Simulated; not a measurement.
**Ti (Titanium) (101): surface energy and levels**

This session takes Ti (Titanium) and sets out to cut the (101) surface, relax it and get its surface energy and levels.

Computed with an electronic-structure code (DFT LDA, scalar-relativistic, plane waves, PAW, unless a step's input says otherwise).

## Step 1: Starting point

Symmetry: P6_3/mmc, No. 194, hexagonal system. Conventional cell: a = 2.864 Å, b = 2.864 Å, c = 4.535 Å, α = 90.00°, β = 90.00°, γ = 120.00°. Around Ti (site symmetry -6m2) lie 12 Ti at 2.81 to 2.86 Å.

Coordinates:

```
CELL_PARAMETERS angstrom
2.86397 0.00000 0.00000
-1.43199 2.48027 0.00000
0.00000 0.00000 4.53473
ATOMIC_POSITIONS crystal
Ti 0.33333 0.66667 0.25000
Ti 0.66667 0.33333 0.75000
```

It is the result of an earlier relaxation at this level (volume 16.11 Å³/atom; gap on the mesh: none (metal)).

## Step 2: Bulk reference on the slab's mesh

The input, input.yaml:

```yaml
crystal:
  lattice:
    - [2.8639728619, 0.0, 0.0]
    - [-1.431986431, 5.1687106323, 0.0]
    - [1.431986431, 1.1901914913, 2.1760513848]
  atoms:
    - { symbol: Ti, position: [0.0833333333, 0.75, 0.5833333333] }
    - { symbol: Ti, position: [0.9166666667, 0.25, 0.4166666667] }
basis:
  ecutwfc: 420
kpoints:
  mp_grid: { grid: [12, 7, 16] }
hamiltonian:
  xc: lda
scf:
  occupations: { method: gaussian, width: 0.1 }
output:
  forces: true
  stress: true
  eigenvalues: true
```

Run with:

```console
> dft run input.yaml --threads 1 --pin off --max-ram 2560MiB --backend cpu --events-out ev --progress --plain --runs-dir out
```

What it wrote, shortened:

```text
[...]
SCF converged after 7 iterations
Free energy (F): -4900.606842 eV
[...]
E sigma→0 (E₀):  -4900.601676 eV
Entropy (-TS):   -0.010331 eV (-5.166 meV/atom)
Fermi energy:    14.291975 eV
[...]
--- Forces (eV/Å), atoms counted from 1 ---
  atom   1  Ti    -0.00121946    -0.00234103    -0.00160610
  atom   2  Ti     0.00121946     0.00234103     0.00160610
[...]
--- Stress (GPa, compression-positive) ---
       -0.076483      -0.031987       0.019916
       -0.031987       0.048068      -0.002436
        0.019916      -0.002436       0.022417
  P = ⅓ Tr σ = -0.0020 GPa (-0.020 kbar)
--- Band table (eV; the first three rows and the last of 674) ---
  k-point 0: bands = ["-41.8395", "-41.6434", "-18.8545", "-18.0233", "-18.0225", "-17.9228", "-17.8928", "-17.8920", "8.0187", "11.4237", "15.0711", "15.0713", "15.2164", "15.3830", "15.6300", "15.6303"]
[...]
```

It took 13 s on 1 thread of Intel Xeon Platinum 8488C (Sapphire Rapids), shared host; peak memory 0.62 GiB.

Bulk reference and slab share their plane, in-plane mesh and smearing. Its energy with the smearing taken to zero: -2450.3008 eV/atom.

## Step 3: Cutting the (101) slab

Miller indices refer to the conventional cell of the relaxed bulk, P6_3/mmc (No. 194): a = 2.864 Å, b = 2.864 Å, c = 4.535 Å, α = 90.00°, β = 90.00°, γ = 120.00°.

Cut from the relaxed bulk: a (101) slab, 11.2 Å thick as cut, with 15 Å of vacuum; its outer planes are Ti (top) and Ti (bottom).

The slab as cut. Its planes from the bottom up:

| plane | atoms per cell | height over the lowest (Å) |
| --- | --- | --- |
| 1 | Ti | 0.00 |
| 2 | Ti | 0.36 |
| 3 | Ti | 2.18 |
| 4 | Ti | 2.54 |
| 5 | Ti | 4.35 |
| 6 | Ti | 4.71 |
| 7 | Ti | 6.53 |
| 8 | Ti | 6.89 |
| 9 | Ti | 8.70 |
| 10 | Ti | 9.07 |
| 11 | Ti | 10.88 |
| 12 | Ti | 11.24 |

## Step 4: Single point on the unrelaxed (101) slab

The cell repeats along c, and a dipole correction in the vacuum removes the field between the copies.

The input, input.yaml:

```yaml
crystal:
  lattice:
    - [2.8639728619, 0.0, 0.0]
    - [-1.431986431, 5.1687106323, 0.0]
    - [0.0, 0.0, 26.242932155]
  atoms:
    - { symbol: Ti, position: [0.788106888, 0.576213776, 0.2857912354] }
    - { symbol: Ti, position: [0.0572959337, 0.1145918673, 0.2996111557] }
    - { symbol: Ti, position: [0.4032411619, 0.8064823238, 0.3687107572] }
    - { symbol: Ti, position: [0.6724302076, 0.3448604151, 0.3825306775] }
    - { symbol: Ti, position: [0.0183754358, 0.0367508716, 0.451630279] }
    - { symbol: Ti, position: [0.2875644815, 0.5751289629, 0.4654501993] }
    - { symbol: Ti, position: [0.6335097097, 0.2670194194, 0.5345498007] }
    - { symbol: Ti, position: [0.9026987554, 0.8053975107, 0.548369721] }
    - { symbol: Ti, position: [0.2486439836, 0.4972879672, 0.6174693225] }
    - { symbol: Ti, position: [0.5178330293, 0.0356660585, 0.6312892428] }
    - { symbol: Ti, position: [0.8637782575, 0.727556515, 0.7003888443] }
    - { symbol: Ti, position: [0.1329673032, 0.2659346063, 0.7142087646] }
basis:
  ecutwfc: 420
kpoints:
  mp_grid: { grid: [12, 7, 1] }
hamiltonian:
  xc: lda
scf:
  occupations: { method: gaussian, width: 0.1 }
output:
  forces: true
  stress: true
  eigenvalues: true
  write_density: true
  write_potential: true
  elf: true
  volumetric_format: npy
efield:
  axis: 3
  dipole_correction: true
```

Run with:

```console
> dft run input.yaml --threads 1 --pin off --max-ram 2560MiB --backend cpu --events-out ev --progress --plain --runs-dir out
```

What it wrote, shortened:

```text
Warning: crystal.symmetry: narrowed to the stabiliser of the k-point mesh — unitary ops 2 → 1; excluded 1 operation that carries a point of the 12×7×1 mesh (shift [0, 0, 0]) off the mesh (the run samples exactly the mesh kpoints.mp_grid names, as under crystal.symmetry.detect: false, and [...]
Warning: RAYON_NUM_THREADS=1 ignored (pool sized by the plan → 1); use --threads N
[...]
Pseudopotentials: kind: paw
Pseudopotential: Ti, paw, valence charge 12, recommended cutoff 420 eV (normal), Ti.paw
Functional definition: SPW92
[...]
Crystal: 12 atoms, lattice volume = 388.475 Å³
Basis set: ecut = 420 eV, 7547 PW (Γ)
Bands: 87, of which v1, the nominal top of the filled ones, is band 72 counted from 1 (71 counted from 0)
Symmetry: 1 space group operations
k-points: 43 of 84 (time reversal used)
[...]
SCF iter   1: F=—  HF=-29399.499594 eV  |F-HF|=—  |Δ(HF+E_count)|=         —  Δρ=7.91e-3  dr2=6.44e-1  ethr=1.77e-3  p=0.000 e·Å  D=1.04e-13 V/Å  ΔV_dip=-0.00 eV  dr2_dipole=9.26e-9  V_vac-E_F(+/−)=4.36/4.36 eV  ⟨swp⟩=9.3  Hψ=17354  notcnv=0
[...]
WARN: The output density's exchange-correlation potential varies sharply where the density is thin. Do not read a vacuum level from v_tot or v_xc, or from such a field of the output density. On a cell that repeats whose density bears no net charge and no dipole along the vacuum's axis use [...]
SCF converged after 10 iterations
Free energy (F): -29399.459465 eV
[...]
E sigma→0 (E₀):  -29399.411521 eV
Entropy (-TS):   -0.095888 eV (-7.991 meV/atom)
Fermi energy:    5.043860 eV
Dipole field:    D = 0.000007 V/Å  (p = 0.000015 e·Å, saw-weighted, corrected)
Work function:   Φ+ = 4.3381 eV   Φ− = 4.3383 eV
Levels:          The Fermi level and band energies are counted from a zero that moves with the ramp; work functions are not
[...]
--- Forces (eV/Å), atoms counted from 1 ---
  atom   1  Ti     0.00001887    -0.07517795     0.43337796
  atom   2  Ti    -0.00100232     0.29868361     0.32422503
  atom   3  Ti     0.00027088    -0.20763354    -0.38731569
  atom   4  Ti    -0.00020436    -0.05924272    -0.38914039
  atom   5  Ti    -0.00135430     0.07316257     0.07867048
  atom   6  Ti     0.00152065    -0.03572416    -0.03639148
  atom   7  Ti    -0.00151910     0.03572332     0.03639275
  atom   8  Ti     0.00135295    -0.07316001    -0.07867474
[...]
--- Stress (GPa, compression-positive) ---
       -2.546389       0.000560       0.004291
        0.000560      -1.761874      -0.256116
        0.004291      -0.256116      -1.381015
  P = ⅓ Tr σ = -1.8964 GPa (-18.964 kbar)
--- Band table (eV; the first three rows and the last of 43) ---
[...]
```

Run time: 3.1 min. Hardware: 1 thread of Intel Xeon Platinum 8488C (Sapphire Rapids), shared host; peak memory 1.2 GiB.

Read from this run: work function 4.34 eV.

Axes a, b and c in the maps are those of this run's conventional cell (a, b, c = 10.337, 2.864, 26.243 Å).

Density in a lattice plane of the grid's cell (edges 10.34 and 26.24 Å, at 0.000 of the third edge), which holds Ti.

Ten even steps from '0' (0.00 e/Å³) to '9' (10.07 e/Å³):
```
0000000000
0000000000
0000000000
0000000000
0000000000
0510000027
0000040000
0022010000
0000004109
0000000000
9006000000
0000100400
0000500000
3600000060
0000000000
0000000000
0000000000
0000000000
0000000000
0000000000
```
Columns run along the first of these edges and rows up along the second, over one cell in 10 and 20 even steps from the bottom left corner. Atoms in the plane (fractional): Ti at (0.79, 0.29), Ti at (0.06, 0.30), Ti at (0.40, 0.37), Ti at (0.67, 0.38), Ti at (0.02, 0.45), Ti at (0.29, 0.47), Ti at (0.63, 0.53), Ti at (0.90, 0.55), Ti at (0.25, 0.62), Ti at (0.52, 0.63), Ti at (0.86, 0.70), Ti at (0.13, 0.71).

ELF in the same plane.

Ten even steps from ' ' (0.00) to '@' (0.75):
```
                    
                    
                    
..    ::::::..::..  
==::..%%**@@==@@::  
--##**%%--@@==++##++
**@@::::==%%::##====
==######**==::%%**==
..==++%%--**%%++::  
--%%==::++%%::::@@--
..==::**--==####--::
--**##++======%%==++
++==##::%%::::--%%**
%%##====%%==**--**::
....@@++%%**%%..----
....::..::::::..  ..
                    
                    
                    
                    
```
Columns run along the first of these edges and rows up along the second, over one cell in 10 and 20 even steps from the bottom left corner. Atoms in the plane (fractional): Ti at (0.79, 0.29), Ti at (0.06, 0.30), Ti at (0.40, 0.37), Ti at (0.67, 0.38), Ti at (0.02, 0.45), Ti at (0.29, 0.47), Ti at (0.63, 0.53), Ti at (0.90, 0.55), Ti at (0.25, 0.62), Ti at (0.52, 0.63), Ti at (0.86, 0.70), Ti at (0.13, 0.71).

Both are smooth fields of the valence electrons: close to the nuclei they are not physical.

Outside the cores ELF peaks at 0.76 outside the outer layer, 1.8 Å from Ti; 0.76 between the atoms, 2.0 Å from Ti.

(Part 1 of 2 ends here.)
